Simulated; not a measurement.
# TlCl: response to strain

Aim: deform TlCl (equal xy, yz and zx engineering shear strains of +1.5 %) and compute stress, forces and field gradients with LAPW, PAW and all-electron datasets made for the crystal.

The COD entry's cell or inner coordinates are ideal or old and differ from later refinements, so a difference from it is no clean test against experiment.

Program: an electronic-structure code. Level of theory: DFT PBE, scalar-relativistic. These are calculated values, not measurements.

### 1 The starting structure

Symmetry: Pm-3m, No. 221, cubic system. The conventional cell has a = 3.834 Å, b = 3.834 Å, c = 3.834 Å, α = 90.00°, β = 90.00°, γ = 90.00°. Around Tl (site symmetry m-3m) lie 8 Cl at 3.32 Å. Cl (site symmetry m-3m) has 8 Tl at 3.32 Å as nearest neighbours.

Structure file:

```xyz
2
Lattice="3.8340 0.0000 0.0000 0.0000 3.8340 0.0000 0.0000 0.0000 3.8340" Properties=species:S:1:pos:R:3 pbc="T T T"
Tl    0.0000    0.0000    0.0000
Cl    1.9170    1.9170    1.9170
```

Atoms are numbered in the order of the input: Tl1, Cl2.

### 2 The deformed structure

Space group Pm-3m before, R-3m after.

### 3 All-electron LAPW

Contents of input.yaml:

```yaml
crystal:
  lattice:
    - [3.834, 0.028755, 0.028755]
    - [0.028755, 3.834, 0.028755]
    - [0.028755, 0.028755, 3.834]
  atoms:
    - { symbol: Tl, position: [0.0, 0.0, 0.0] }
    - { symbol: Cl, position: [0.5, 0.5, 0.5] }
kpoints:
  mp_grid: { grid: [8, 8, 8] }
scf:
  occupations: { method: fermi_dirac, width: 0.02 }
hamiltonian:
  xc: pbe
  pseudopotentials: { kind: all_electron, lapw: { basis_error: 0.001 } }
output:
  forces: true
  stress: true
  eigenvalues: true
```

Log, cut to the lines that bear on the results:

```text
LAPW: plane waves up to 6.216 Å⁻¹, error target 1.0e-3 eV per atom; small_component_spin mean_spin; Cl in spheres of 1.512 Å, 15 of its electrons in bands, Dirac shells []; Tl in spheres of 1.792 Å, 35 of its electrons in bands, Dirac shells []
[...]
Pseudopotentials: kind: all_electron
Pseudopotential: Tl, LAPW, valence charge 35, Koelling and Harmon's equation, gaussian nucleus
Pseudopotential: Cl, LAPW, valence charge 15, Koelling and Harmon's equation, gaussian nucleus
Functional definition: PBE
[...]
Crystal: 2 atoms, lattice volume = 56.349 Å³
Basis set: ecut = 147.20675057385864 eV, 251 PW (Γ), exchange–correlation at level 2
Bands: 30, of which v1, the nominal top of the filled ones, is band 25 counted from 1 (24 counted from 0)
Symmetry: 12 space group operations
Space group: R-3m (ITA 166), of the structure as read, at distance tolerance 3.8e-5 Å
k-points: 65 of 512
[...]
SCF iter   1: F=—  HF=-563336.612344 eV  |F-HF|=—  |Δ(HF+E_count)|=         —  Δρ=2.10e-2  dr2=6.55e-1  ethr=1.31e-3  ⟨swp⟩=2.0  Hψ=11786  notcnv=0
[...]
SCF iter   9: F=-563336.204378 eV  HF=-563336.204378 eV  |F-HF|=3.73e-9  |Δ(HF+E_count)|=   1.65e-8  Δρ=5.03e-6  dr2=1.75e-8  ethr=1.28e-10  ⟨swp⟩=3.0  Hψ=6221  notcnv=0
[...]
SCF converged after 9 iterations
Free energy (F): -563336.204378 eV
[...]
E sigma→0 (E₀):  -563336.204378 eV
Fermi energy:    9.157809 eV
[...]
--- Forces (eV/Å), atoms counted from 1 ---
  atom   1  Tl    -0.00000000    -0.00000000     0.00000000
  atom   2  Cl     0.00000000    -0.00000000    -0.00000000
[...]
--- Stress (GPa, compression-positive) ---
        1.314864      -0.114044      -0.114044
       -0.114044       1.314864      -0.114044
       -0.114044      -0.114044       1.314864
  P = ⅓ Tr σ = 1.3149 GPa (13.149 kbar)
--- Band table (eV; the first three rows and the last of 65) ---
[...]
```

Wall time 14 s (1 thread, shared host).

Result: pressure 1.31 GPa; gap on the k mesh 2.07 eV.

### 4 Frozen-core PAW

Changes to input.yaml since step 3:

```diff
@@ -14,3 +14,3 @@
   xc: pbe
-  pseudopotentials: { kind: all_electron, lapw: { basis_error: 0.001 } }
+  pseudopotentials: { kind: paw }
 output:
@@ -19 +19,2 @@
   eigenvalues: true
+  efg: { contact_densities: true }
```

Log, cut to the lines that bear on the results:

```text
Tl: output.efg is read without spin–orbit coupling, which moves field gradients at and beside such atoms by some per cent and up to a factor of two; PAW files take it under magnetization.noncollinear and magnetization.spin_orbit
[...]
Pseudopotentials: kind: paw
Pseudopotential: Tl, paw, valence charge 13, recommended cutoff 420 eV (normal)
Pseudopotential: Cl, paw, valence charge 7, recommended cutoff 420 eV (normal)
[... 1 set-up line as earlier in the session ...]
[...]
Crystal: 2 atoms, lattice volume = 56.349 Å³
Basis set: ecut = 420 eV, 1087 PW (Γ), exchange–correlation on 54×54×54 points (8 copies of the dense FFT grid, shifted against one another)
Bands: 14, of which v1, the nominal top of the filled ones, is band 10 counted from 1 (9 counted from 0)
[... 2 set-up lines as earlier in the session ...]
k-points: 65 of 512
[...]
--- Forces (eV/Å), atoms counted from 1 ---
  atom   1  Tl     0.00000000    -0.00000000     0.00000000
  atom   2  Cl     0.00000000     0.00000000     0.00000000
[...]
--- Stress (GPa, compression-positive) ---
        1.312817      -0.114118      -0.114118
       -0.114118       1.312817      -0.114118
       -0.114118      -0.114118       1.312817
  P = ⅓ Tr σ = 1.3128 GPa (13.128 kbar)
--- PAW observables at the nuclei: V_zz in 10²¹ V/m², potentials from the cell's mean, atoms counted from 1 ---
  atom   1  Tl V_zz =    +1.859665   η = 0.0000   by run symmetry: allowed
            electrostatic potential = -17130.013704 V   contact ρ = 15284060.765607 e/Å³
  atom   2  Cl V_zz =    -0.244213   η = 0.0000   by run symmetry: allowed
            electrostatic potential = -1778.171190 V   contact ρ = 24096.518698 e/Å³
--- Band table (eV; the first three rows and the last of 65) ---
  k-point 0: bands = ["-8.5718", "-4.7279", "-4.7279", "-4.4858", "-4.4817", "-4.4817", "0.6660", "3.6541", "3.6541", "3.7392", "12.9390", "13.0099", "13.0099", "13.0883"]
[...]
```

It took 5 s on 1 thread, shared host.

Result: pressure 1.31 GPa; gap on the k mesh 2.07 eV; Vzz Tl1 1.86 (η = 0.00), Cl2 -0.24 (η = 0.00) (10²¹ V/m²).

### 5 Datasets made for this crystal

Changes to input.yaml since step 4:

```diff
@@ -14,3 +14,3 @@
   xc: pbe
-  pseudopotentials: { kind: paw }
+  pseudopotentials: { kind: all_electron, datasets: crystal }
 output:
```

Log, cut to the lines that bear on the results:

```text
[...]
Tl: output.efg is read without spin–orbit coupling, which moves field gradients at and beside such atoms by some per cent and up to a factor of two; PAW files take it under magnetization.noncollinear and magnetization.spin_orbit
[...]
[... 1 set-up line as earlier in the session ...]
Pseudopotential: Tl, paw, valence charge 13, recommended cutoff 240 eV (normal), Koelling and Harmon's equation, gaussian nucleus
Pseudopotential: Cl, paw, valence charge 7, recommended cutoff 240 eV (normal), Koelling and Harmon's equation, gaussian nucleus
[... 1 set-up line as earlier in the session ...]
[...]
Crystal: 2 atoms, lattice volume = 56.349 Å³
Basis set: ecut = 240 eV, 467 PW (Γ), exchange–correlation on 40×40×40 points (8 copies of the dense FFT grid, shifted against one another)
Bands: 14, of which v1, the nominal top of the filled ones, is band 10 counted from 1 (9 counted from 0)
[... 1 set-up line as earlier in the session ...]
[...]
--- Forces (eV/Å), atoms counted from 1 ---
  atom   1  Tl     0.00000000     0.00000000    -0.00000000
  atom   2  Cl     0.00000000    -0.00000000     0.00000000
[...]
--- Stress (GPa, compression-positive) ---
        1.314858      -0.114064      -0.114064
       -0.114064       1.314858      -0.114064
       -0.114064      -0.114064       1.314858
  P = ⅓ Tr σ = 1.3149 GPa (13.149 kbar)
--- PAW observables at the nuclei: V_zz in 10²¹ V/m², potentials from the cell's mean, atoms counted from 1 ---
  atom   1  Tl V_zz =    +1.909655   η = 0.0000   by run symmetry: allowed
            electrostatic potential = -17129.939121 V   contact ρ = 15274124.147588 e/Å³
  atom   2  Cl V_zz =    -0.243955   η = 0.0000   by run symmetry: allowed
            electrostatic potential = -1778.106034 V   contact ρ = 24121.367832 e/Å³
--- Band table (eV; the first three rows and the last of 65) ---
  k-point 0: bands = ["-5.6735", "-1.8342", "-1.8342", "-1.5920", "-1.5886", "-1.5886", "3.5647", "6.5526", "6.5526", "6.6377", "15.8378", "15.9074"]
[...]
```

Wall time 6.2 s (1 thread, shared host).

Result: pressure 1.31 GPa; gap on the k mesh 2.07 eV; Vzz Tl1 1.91 (η = 0.00), Cl2 -0.24 (η = 0.00) (10²¹ V/m²).

### 6 Side by side

Stress (GPa, compression positive):

```
          method    xx    yy    zz     yz     xz     xy
            LAPW  1.31  1.31  1.31  -0.11  -0.11  -0.11
             PAW  1.31  1.31  1.31  -0.11  -0.11  -0.11
crystal datasets  1.31  1.31  1.31  -0.11  -0.11  -0.11
```

| method | pressure (GPa) | gap on the k mesh (eV) | Vzz Tl1 (10²¹ V/m²) | Vzz Cl2 (10²¹ V/m²) | SCF cycles, all passes | time |
| --- | --- | --- | --- | --- | --- | --- |
| LAPW | 1.31 | 2.07 | – | – | 9 | 14 s |
| PAW | 1.31 | 2.07 | 1.86 | -0.24 | 8 | 5 s |
| crystal datasets | 1.31 | 2.07 | 1.91 | -0.24 | 7 | 6.2 s |

### 7 What came out

```
                                 quantity                                           value
                                 pressure  LAPW 1.31, PAW 1.31, crystal datasets 1.31 GPa
largest shear or deviatoric stress (LAPW)                                        0.11 GPa
```

**Reading.** The largest part of the stress beyond the pressure is 0.11 GPa in size; the atoms are carried along and not relaxed. No run of the undeformed cell stands beside it, so the pressure holds what the given cell had before the change. PAW: stress within 0.01 GPa of LAPW. Crystal datasets: stress within 0.01 GPa of LAPW. Spin-orbit coupling is left out, though the cell holds Tl; in elements this heavy it can shift bands and gaps by tenths of an eV.

These are semilocal Kohn-Sham gaps, which aren't the measured quantity. Such gaps usually fall short of the measured ones; spin-orbit coupling, left out here, narrows gaps with Tl, so the two errors partly cancel.
